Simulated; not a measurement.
# AlGaH (doublet): correlated methods under varied settings at distance Al1–H3 = 1.818 Å

What do other methods and options give for AlGaH (doublet) at this geometry, and how long do they take?

Program: an electronic-structure code, Gaussian basis. Level of theory: the settings change from run to run. These are calculated values, not measurements.

21 further runs of the same task are left out: 2 for a known fault of the program, 15 that didn't finish, 4 set aside as unsound or not needed.

## (1) What is computed

The geometry derives from a PBE0/def2-TZVP stationary point (not a proven minimum). One bond is set to the value named and the two fragments are kept rigid. No spin-orbit coupling is included. The filled d shell of Ga may be among the frozen orbitals whatever the setting's name suggests; the logs give the count.

3 atoms, charge 0, spin multiplicity 2.

Atoms are counted from 1 here; the program's logs count them from 0.

Bond lengths: Al1–Ga2 2.671 Å, Al1–H3 1.818 Å. Angles: Ga2–Al1–H3 180.0°.

## (2) CCSDT(Q) on UHF/6-31G

Contents of in.yaml:

```yaml
crystal:
  periodic: [false, false, false]
  atoms:
    - {symbol: Al, position_ang: [0.000000, 0.000000, 0.284167]}
    - {symbol: Ga, position_ang: [0.000000, 0.000000, -2.386333]}
    - {symbol: H, position_ang: [0.000000, 0.000000, 2.102167]}
basis:
  gaussian: {orbitals: 6-31G, fitting: {mean_field: def2-universal-jkfit}}
magnetization: {spin_polarized: true, initial_magnetization: 1}
correlation: {method: ccsdt_q, electrons: outside_noble_gas}
```

The run is started by

```
dft run in.yaml --threads 1 --pin off --events-out ev --progress --plain --max-ram 2393MiB
```

Standard output:

```text
Functional definition: HF
  name "HF"
  cite "Fock, Z. Phys. 61, 126 (1930) doi:10.1007/BF01340294"
  parent pbe
  exchange = exact_x
  correlation = 0
412 factors; integrals over basis functions are off by at most 1.1e-1 eV
mean field evaluation 1: about -58921.0739 eV, gradient 5.2e0 eV
mean field evaluation 2: about -58921.5646 eV, gradient 1.8e0 eV
mean field evaluation 4: about -58921.6270 eV, gradient 3.9e-1 eV
mean field evaluation 8: about -58921.6446 eV, gradient 2.1e-6 eV
mean field evaluation 16: about -58921.6445 eV, gradient 2.9e-2 eV
mean field evaluation 32: about -58921.5557 eV, gradient 6.8e-1 eV
mean field evaluation 64: about -58921.6427 eV, gradient 9.6e-2 eV
mean field evaluation 96: about -58920.2179 eV, gradient 1.3e-2 eV
mean field evaluation 128: about -58919.8953 eV, gradient 3.3e-4 eV
mean field evaluation 160: about -58919.3215 eV, gradient 1.3e-1 eV
mean field evaluation 192: about -58918.8875 eV, gradient 7.1e-2 eV
mean field evaluation 224: about -58920.1520 eV, gradient 2.9e-1 eV
mean field evaluation 256: about -58920.2040 eV, gradient 4.0e-3 eV
mean field evaluation 288: about -58919.5942 eV, gradient 1.9e0 eV
mean field -58921.64461457 eV, -2165.3305010601 hartree, gradient 2.1e-6 eV, S^2 0.759623; 18 other end points of the search recorded, 0 dependent functions left out
determinant -58921.64461457 eV, -2165.3305010601 hartree, with singles and doubles -58923.93914527 eV, -2165.4148235081 hartree
determinant -58920.21795005 eV, -2165.2780721060 hartree, with singles and doubles -58922.57271137 eV, -2165.3646079885 hartree
determinant -58920.20402441 eV, -2165.2775603483 hartree, with singles and doubles -58922.50096059 eV, -2165.3619711959 hartree
determinant -58920.15783559 eV, -2165.2758629404 hartree, with singles and doubles -58922.57873547 eV, -2165.3648293703 hartree
determinant -58919.89527687 eV, -2165.2662140856 hartree, with singles and doubles -58922.11721917 eV, -2165.3478689589 hartree
determinant -58919.61641549 eV, -2165.2559661187 hartree, with singles and doubles -58922.16657516 eV, -2165.3496827581 hartree
determinant -58919.32162655 eV, -2165.2451328252 hartree, with singles and doubles -58921.70670157 eV, -2165.3327827156 hartree
determinant -58919.32116785 eV, -2165.2451159682 hartree, with singles and doubles -58921.85783826 eV, -2165.3383368862 hartree
determinant -58918.88786494 eV, -2165.2291923800 hartree, with singles and doubles -58920.81413257 eV, -2165.2999814097 hartree
determinant -58918.34720836 eV, -2165.2093236173 hartree, with singles and doubles -58920.42716671 eV, -2165.2857606766 hartree
19 core orbitals not correlated: weight in the atoms' cores, before any rotation towards them, 0.999 or more for the frozen orbitals, at most 0.000 for the correlated occupied ones
reference -58921.64461457 eV, -2165.3305010601 hartree; 4, 3 occupied and 21, 22 virtual orbitals, 412 factors
second order -1.55328643 eV of doubles, -0.00000000 eV of singles
cycle   1  -2.00291850 eV  change   -4.5e-1 eV  update   8.6e-2
cycle   2  -2.34042611 eV  change   -3.4e-1 eV  update   4.4e-2
cycle   3  -2.36655678 eV  change   -2.6e-2 eV  update   1.5e-2
cycle   4  -2.38056549 eV  change   -1.4e-2 eV  update   8.8e-3
cycle   5  -2.38396288 eV  change   -3.4e-3 eV  update   3.8e-3
cycle   6  -2.38202935 eV  change    1.9e-3 eV  update   1.8e-3
cycle   7  -2.38157410 eV  change    4.6e-4 eV  update   9.2e-4
cycle   8  -2.38210343 eV  change   -5.3e-4 eV  update   4.2e-4
cycle   9  -2.38214817 eV  change   -4.5e-5 eV  update   1.8e-4
cycle  10  -2.38199141 eV  change    1.6e-4 eV  update   7.9e-5
cycle  11  -2.38199813 eV  change   -6.7e-6 eV  update   4.0e-5
cycle  12  -2.38200803 eV  change   -9.9e-6 eV  update   2.1e-5
cycle  13  -2.38202642 eV  change   -1.8e-5 eV  update   9.6e-6
cycle  14  -2.38202914 eV  change   -2.7e-6 eV  update   4.5e-6
cycle  15  -2.38202591 eV  change    3.2e-6 eV  update   2.4e-6
cycle  16  -2.38202471 eV  change    1.2e-6 eV  update   1.1e-6
cycle  17  -2.38202448 eV  change    2.3e-7 eV  update   6.0e-7
perturbative correction -0.00378035 eV, -0.0001389254 hartree
Total energy: -58924.03041940 eV, -2165.4181777705 hartree
```

It took 6.5 s on 1 thread of Arm Neoverse V2, shared host.

From the report: ⟨S²⟩ of the determinant 0.760 (pure doublet: 0.75); correlation -2.3858 eV; T1 0.026; largest double amplitude 0.10.

## (3) CASSCF(3,8)/cc-pVDZ

Contents of in.yaml:

```yaml
crystal:
  periodic: [false, false, false]
  atoms:
    - {symbol: Al, position_ang: [0.000000, 0.000000, 0.284167]}
    - {symbol: Ga, position_ang: [0.000000, 0.000000, -2.386333]}
    - {symbol: H, position_ang: [0.000000, 0.000000, 2.102167]}
basis:
  gaussian: {orbitals: cc-pVDZ}
magnetization: {spin_polarized: false, initial_magnetization: 1}
hamiltonian: {pseudopotentials: {relativity: none}}
correlation: {active_space: {window: {electrons: 3, orbitals: 8}, states: [{multiplicity: 2, weights: [1, 1]}], root: 0}}
accuracy: high
```

Same command.

Standard output:

```text
Functional definition: HF
  name "HF"
  cite "Fock, Z. Phys. 61, 126 (1930) doi:10.1007/BF01340294"
  parent pbe
  exchange = exact_x
  correlation = 0
963 factors; integrals over basis functions are off by at most 4.4e-9 eV
mean field evaluation 1: about -58929.7152 eV, gradient 7.7e0 eV
mean field evaluation 2: about -58929.7238 eV, gradient 7.8e0 eV
mean field evaluation 4: about -58930.3698 eV, gradient 1.1e0 eV
mean field evaluation 8: about -58930.3880 eV, gradient 2.2e-1 eV
mean field evaluation 16: about -58930.3915 eV, gradient 1.4e-8 eV
mean field evaluation 32: about -58930.3911 eV, gradient 8.4e-2 eV
mean field -58930.39148595 eV, -2165.6519426547 hartree, gradient 1.4e-8 eV, S^2 0.750000; 4 other end points of the search recorded, 0 dependent functions left out
reference -58930.39148595 eV, -2165.6519426547 hartree; 23, 22 occupied and 27, 28 virtual orbitals, 963 factors
state -58931.30982126 eV, -2165.6856908550 hartree
state -58931.30982126 eV, -2165.6856908550 hartree
Total energy: -58931.30982126 eV, -2165.6856908550 hartree
```

Run time: 6 s. Hardware: 1 thread of Arm Neoverse V2, shared host.

From the report: 224 determinants; active occupations (of the averaged states) 1.90, 0.51, 0.51, 0.02, 0.02, 0.02, 0.01, 0.00.

## (4) NEVPT2(7,6)/6-31G

Contents of in.yaml:

```yaml
crystal:
  periodic: [false, false, false]
  atoms:
    - {symbol: Al, position_ang: [0.000000, 0.000000, 0.284167]}
    - {symbol: Ga, position_ang: [0.000000, 0.000000, -2.386333]}
    - {symbol: H, position_ang: [0.000000, 0.000000, 2.102167]}
basis:
  gaussian: {orbitals: 6-31G}
magnetization: {spin_polarized: false, initial_magnetization: 1}
correlation: {method: sc_nevpt2, electrons: valence, active_space: {window: {electrons: 7, orbitals: 6}}}
output: {forces: true}
```

Launched as before.

Standard output:

```text
Functional definition: HF
  name "HF"
  cite "Fock, Z. Phys. 61, 126 (1930) doi:10.1007/BF01340294"
  parent pbe
  exchange = exact_x
  correlation = 0
420 factors; integrals over basis functions are off by at most 2.1e-4 eV
mean field evaluation 1: about -58921.0619 eV, gradient 7.1e0 eV
mean field evaluation 2: about -58921.0723 eV, gradient 7.1e0 eV
mean field evaluation 4: about -58921.5988 eV, gradient 1.4e0 eV
mean field evaluation 8: about -58921.6181 eV, gradient 2.9e-1 eV
mean field evaluation 16: about -58921.4834 eV, gradient 2.5e0 eV
mean field evaluation 32: about -58920.7674 eV, gradient 3.9e0 eV
mean field -58921.62601420 eV, -2165.3298175093 hartree, gradient 1.8e-6 eV, S^2 0.750000; 4 other end points of the search recorded, 0 dependent functions left out
reference -58921.62601420 eV, -2165.3298175093 hartree; 23, 22 occupied and 21, 22 virtual orbitals, 420 factors
state -58922.51832732 eV, -2165.3626094116 hartree
state -58922.51832732 eV, -2165.3626094116 hartree; corrected -58927.98976565 eV, -2165.5636810617 hartree
the orbitals are reached from a further start. From the first start the search ends at -58922.51823488 eV, -2165.3626060145 hartree
the calculation of the forces begins
WARN: the results are in doubt because the forces break the atoms' symmetry
WARN: the results are in doubt because close orbitals or states may skew the forces
Total energy: -58927.98976565 eV, -2165.5636810617 hartree
Atom 0 at     0.000000     0.000000     0.284167 Å, force    -0.006523     0.004143     1.394325 eV/Å
Atom 1 at     0.000000     0.000000    -2.386333 Å, force     0.002642    -0.001678    -0.391772 eV/Å
Atom 2 at     0.000000     0.000000     2.102167 Å, force     0.003881    -0.002465    -1.002553 eV/Å
Dipole moment:     0.005688    -0.003612    -0.207434 e Å
In doubt: the forces break the atoms' symmetry
In doubt: close orbitals or states may skew the forces
```

Run time: 6.5 s. Hardware: 1 thread of Arm Neoverse V2, shared host.

From the report: 300 determinants; active occupations 1.99, 1.97, 1.95, 1.00, 0.06, 0.04. The program marks this result as in doubt; its last lines say why.

## (5) CCSD(T) on UHF/6-31G

Contents of in.yaml:

```yaml
crystal:
  periodic: [false, false, false]
  atoms:
    - {symbol: Al, position_ang: [0.000000, 0.000000, 0.284167]}
    - {symbol: Ga, position_ang: [0.000000, 0.000000, -2.386333]}
    - {symbol: H, position_ang: [0.000000, 0.000000, 2.102167]}
basis:
  gaussian: {orbitals: 6-31G}
magnetization: {spin_polarized: true, initial_magnetization: 1}
correlation: {method: ccsd_t, electrons: outside_noble_gas}
accuracy: high
output: {forces: true}
```

Launched as before.

Standard output:

```text
Functional definition: HF
  name "HF"
  cite "Fock, Z. Phys. 61, 126 (1930) doi:10.1007/BF01340294"
  parent pbe
  exchange = exact_x
  correlation = 0
729 factors; integrals over basis functions are off by at most 1.4e-8 eV
mean field evaluation 1: about -58921.0521 eV, gradient 5.2e0 eV
mean field evaluation 2: about -58921.0742 eV, gradient 5.2e0 eV
mean field evaluation 4: about -58921.6194 eV, gradient 9.2e-1 eV
mean field evaluation 8: about -58921.6425 eV, gradient 1.8e-1 eV
mean field evaluation 16: about -58921.6486 eV, gradient 7.0e-9 eV
mean field evaluation 32: about -58921.6486 eV, gradient 1.4e-2 eV
mean field evaluation 64: about -58921.6486 eV, gradient 4.2e-8 eV
mean field evaluation 96: about -58921.6220 eV, gradient 5.7e-1 eV
mean field evaluation 128: about -58921.6485 eV, gradient 3.4e-2 eV
mean field evaluation 160: about -58920.1621 eV, gradient 6.8e-4 eV
mean field evaluation 192: about -58920.2058 eV, gradient 1.2e-1 eV
mean field evaluation 224: about -58919.8993 eV, gradient 5.7e-3 eV
mean field evaluation 256: about -58919.3067 eV, gradient 3.3e-1 eV
mean field evaluation 288: about -58919.3253 eV, gradient 4.8e-4 eV
mean field evaluation 320: about -58918.8926 eV, gradient 6.3e-4 eV
mean field evaluation 352: about -58918.3515 eV, gradient 5.8e-3 eV
mean field evaluation 384: about -58918.6506 eV, gradient 5.9e0 eV
mean field evaluation 416: about -58920.1617 eV, gradient 7.4e-2 eV
mean field evaluation 448: about -58920.1621 eV, gradient 1.2e-3 eV
mean field evaluation 480: about -58919.6199 eV, gradient 6.2e-2 eV
mean field evaluation 512: about -58919.8594 eV, gradient 2.3e-1 eV
mean field -58921.64863755 eV, -2165.3306489019 hartree, gradient 1.9e-8 eV, S^2 0.759624; 18 other end points of the search recorded, 0 dependent functions left out
determinant -58921.64863755 eV, -2165.3306489019 hartree, with singles and doubles -58923.94270667 eV, -2165.4149543871 hartree
determinant -58920.22213662 eV, -2165.2782259598 hartree, with singles and doubles -58922.57677737 eV, -2165.3647574113 hartree
determinant -58920.20856464 eV, -2165.2777271986 hartree, with singles and doubles -58922.50510052 eV, -2165.3621233358 hartree
determinant -58920.16214763 eV, -2165.2760214050 hartree, with singles and doubles -58922.58277562 eV, -2165.3649778431 hartree
determinant -58919.89933142 eV, -2165.2663630875 hartree, with singles and doubles -58922.12074363 eV, -2165.3479984804 hartree
determinant -58919.62029110 eV, -2165.2561085450 hartree, with singles and doubles -58922.17014207 eV, -2165.3498138398 hartree
determinant -58919.32575038 eV, -2165.2452843731 hartree, with singles and doubles -58921.71020087 eV, -2165.3329113123 hartree
determinant -58919.32533956 eV, -2165.2452692757 hartree, with singles and doubles -58921.86152876 eV, -2165.3384725098 hartree
determinant -58918.89255186 eV, -2165.2293646212 hartree, with singles and doubles -58920.81858572 eV, -2165.3001450601 hartree
determinant -58918.35148650 eV, -2165.2094808358 hartree, with singles and doubles -58920.43114380 eV, -2165.2859068320 hartree
19 core orbitals not correlated: weight in the atoms' cores, before any rotation towards them, 0.999 or more for the frozen orbitals, at most 0.000 for the correlated occupied ones
reference -58921.64863755 eV, -2165.3306489019 hartree; 4, 3 occupied and 21, 22 virtual orbitals, 729 factors
second order -1.55413577 eV of doubles, -0.00000000 eV of singles
cycle   1  -2.29361235 eV  change    4.6e-4 eV  update   1.0e-3
cycle   2  -2.29315596 eV  change    4.6e-4 eV  update   7.3e-4
cycle   3  -2.29301780 eV  change    1.4e-4 eV  update   3.5e-4
cycle   4  -2.29315731 eV  change   -1.4e-4 eV  update   1.3e-4
cycle   5  -2.29324960 eV  change   -9.2e-5 eV  update   3.5e-5
cycle   6  -2.29328427 eV  change   -3.5e-5 eV  update   1.2e-5
cycle   7  -2.29329145 eV  change   -7.2e-6 eV  update   5.0e-6
cycle   8  -2.29328968 eV  change    1.8e-6 eV  update   2.1e-6
cycle   9  -2.29328867 eV  change    1.0e-6 eV  update   8.0e-7
cycle  10  -2.29328868 eV  change  -7.6e-10 eV  update   3.8e-7
cycle  11  -2.29328885 eV  change   -1.7e-7 eV  update   1.8e-7
cycle  12  -2.29328886 eV  change   -1.4e-8 eV  update   8.1e-8
cycle  13  -2.29328885 eV  change    1.2e-8 eV  update   4.3e-8
cycle  14  -2.29328883 eV  change    2.3e-8 eV  update   2.7e-8
cycle  15  -2.29328877 eV  change    5.8e-8 eV  update   7.2e-8
cycle  16  -2.29328874 eV  change    3.1e-8 eV  update   3.0e-8
cycle  17  -2.29328873 eV  change    4.2e-9 eV  update   9.9e-9
cycle  18  -2.29328873 eV  change    1.5e-9 eV  update   4.1e-9
cycle  19  -2.29328873 eV  change   4.2e-10 eV  update   1.5e-9
cycle  20  -2.29328873 eV  change   3.8e-10 eV  update  6.2e-10
perturbative correction -0.06073233 eV, -0.0022318718 hartree
the calculation of the forces begins
Total energy: -58924.00265860 eV, -2165.4171575802 hartree
Atom 0 at     0.000000     0.000000     0.284167 Å, force     0.000000    -0.000000     1.627954 eV/Å
Atom 1 at     0.000000     0.000000    -2.386333 Å, force    -0.000000     0.000000    -0.594366 eV/Å
Atom 2 at     0.000000     0.000000     2.102167 Å, force    -0.000000     0.000000    -1.033588 eV/Å
Dipole moment:    -0.000000     0.000000    -0.219869 e Å
```

Run time: 8 s. Hardware: 1 thread of Arm Neoverse V2, shared host.

From the report: ⟨S²⟩ of the determinant 0.760 (pure doublet: 0.75); correlation -2.3540 eV; T1 0.023; largest double amplitude 0.09.

## (6) CISD/6-31G

Contents of in.yaml:

```yaml
crystal:
  periodic: [false, false, false]
  atoms:
    - {symbol: Al, position_ang: [0.000000, 0.000000, 0.284167]}
    - {symbol: Ga, position_ang: [0.000000, 0.000000, -2.386333]}
    - {symbol: H, position_ang: [0.000000, 0.000000, 2.102167]}
basis:
  gaussian: {orbitals: 6-31G}
magnetization: {spin_polarized: false, initial_magnetization: 1}
correlation: {active_space: {ras: {orbitals: [3, 1, 21], electrons: 7, max_holes: 2, max_particles: 2}, fixed_orbitals: true}}
scf: {lower_state_search: off}
output: {forces: true}
```

The command is unchanged.

Standard output:

```text
Functional definition: HF
  name "HF"
  cite "Fock, Z. Phys. 61, 126 (1930) doi:10.1007/BF01340294"
  parent pbe
  exchange = exact_x
  correlation = 0
these checks for a lower state are left out or cut short: starts, cluster_reference, orbital_swaps, neighbouring_geometries, increment
420 factors; integrals over basis functions are off by at most 2.1e-4 eV
mean field evaluation 1: about -58921.0619 eV, gradient 7.1e0 eV
mean field evaluation 2: about -58921.0723 eV, gradient 7.1e0 eV
mean field evaluation 4: about -58921.5988 eV, gradient 1.4e0 eV
mean field evaluation 8: about -58921.6181 eV, gradient 2.9e-1 eV
mean field evaluation 16: about -58921.6260 eV, gradient 1.8e-6 eV
mean field -58921.62601420 eV, -2165.3298175093 hartree, gradient 1.8e-6 eV, S^2 0.750000; 0 other end points of the search recorded, 0 dependent functions left out
reference -58921.62601420 eV, -2165.3298175093 hartree; 23, 22 occupied and 21, 22 virtual orbitals, 420 factors
state -58923.81489095 eV, -2165.4102572463 hartree
the calculation of the forces begins
Total energy: -58923.81489095 eV, -2165.4102572463 hartree
Atom 0 at     0.000000     0.000000     0.284167 Å, force     0.000000     0.000000     1.696793 eV/Å
Atom 1 at     0.000000     0.000000    -2.386333 Å, force    -0.000000    -0.000000    -0.555949 eV/Å
Atom 2 at     0.000000     0.000000     2.102167 Å, force     0.000000     0.000000    -1.140844 eV/Å
Dipole moment:     0.000000     0.000000    -0.222377 e Å
Checks for a lower state left out: starts, cluster_reference, orbital_swaps, neighbouring_geometries, increment
```

It took 1.2 s on 1 thread of Arm Neoverse V2, shared host.

From the report: 3,614 determinants.

## (7) CCSD on ROHF/6-31G

Contents of in.yaml:

```yaml
crystal:
  periodic: [false, false, false]
  atoms:
    - {symbol: Al, position_ang: [0.000000, 0.000000, 0.284167]}
    - {symbol: Ga, position_ang: [0.000000, 0.000000, -2.386333]}
    - {symbol: H, position_ang: [0.000000, 0.000000, 2.102167]}
basis:
  gaussian: {orbitals: 6-31G}
magnetization: {spin_polarized: false, initial_magnetization: 1}
correlation: {method: ccsd, electrons: all}
scf: {lower_state_search: light}
```

Same command.

Standard output:

```text
Functional definition: HF
  name "HF"
  cite "Fock, Z. Phys. 61, 126 (1930) doi:10.1007/BF01340294"
  parent pbe
  exchange = exact_x
  correlation = 0
420 factors; integrals over basis functions are off by at most 2.1e-4 eV
mean field evaluation 1: about -58921.0619 eV, gradient 7.1e0 eV
mean field evaluation 2: about -58921.0723 eV, gradient 7.1e0 eV
mean field evaluation 4: about -58921.5988 eV, gradient 1.4e0 eV
mean field evaluation 8: about -58921.6181 eV, gradient 2.9e-1 eV
mean field evaluation 16: about -58921.5337 eV, gradient 2.6e0 eV
mean field evaluation 32: about -58921.4834 eV, gradient 2.5e0 eV
mean field evaluation 64: about -58921.6242 eV, gradient 1.7e-1 eV
mean field evaluation 96: about -58919.3410 eV, gradient 1.5e0 eV
mean field evaluation 128: about -58919.1801 eV, gradient 4.4e-2 eV
mean field evaluation 160: about -58919.9223 eV, gradient 5.2e0 eV
mean field evaluation 192: about -58919.3698 eV, gradient 6.2e-3 eV
mean field -58921.62601420 eV, -2165.3298175093 hartree, gradient 1.8e-6 eV, S^2 0.750000; 7 other end points of the search recorded, 0 dependent functions left out
mean field evaluation 224: about -58921.6477 eV, gradient 3.9e-2 eV
determinant -58921.62601420 eV, -2165.3298175093 hartree, with singles and doubles -58929.27502274 eV, -2165.6109133884 hartree
determinant -58919.36978759 eV, -2165.2469027108 hartree, with singles and doubles -58927.46502527 eV, -2165.5443972085 hartree
determinant -58919.30693666 eV, -2165.2445929817 hartree, with singles and doubles -58927.17364986 eV, -2165.5336893593 hartree
determinant -58919.17996342 eV, -2165.2399268009 hartree, with singles and doubles -58927.04464270 eV, -2165.5289484337 hartree
reference -58921.62601420 eV, -2165.3298175093 hartree; 23, 22 occupied and 21, 22 virtual orbitals, 420 factors
second order -7.59691170 eV of doubles, -0.00958340 eV of singles
cycle   1  -7.64832104 eV  change    6.9e-4 eV  update   1.1e-3
cycle   2  -7.64863659 eV  change   -3.2e-4 eV  update   7.2e-4
cycle   3  -7.64855749 eV  change    7.9e-5 eV  update   4.0e-4
cycle   4  -7.64852949 eV  change    2.8e-5 eV  update   1.4e-4
cycle   5  -7.64875244 eV  change   -2.2e-4 eV  update   5.3e-5
cycle   6  -7.64876855 eV  change   -1.6e-5 eV  update   2.6e-5
Total energy: -58929.27478276 eV, -2165.6109045692 hartree
```

Wall time 7.5 s (1 thread of Arm Neoverse V2, shared host).

From the report: correlation -7.6488 eV; T1 0.009; largest double amplitude 0.08.

[end of part 1 of 2]
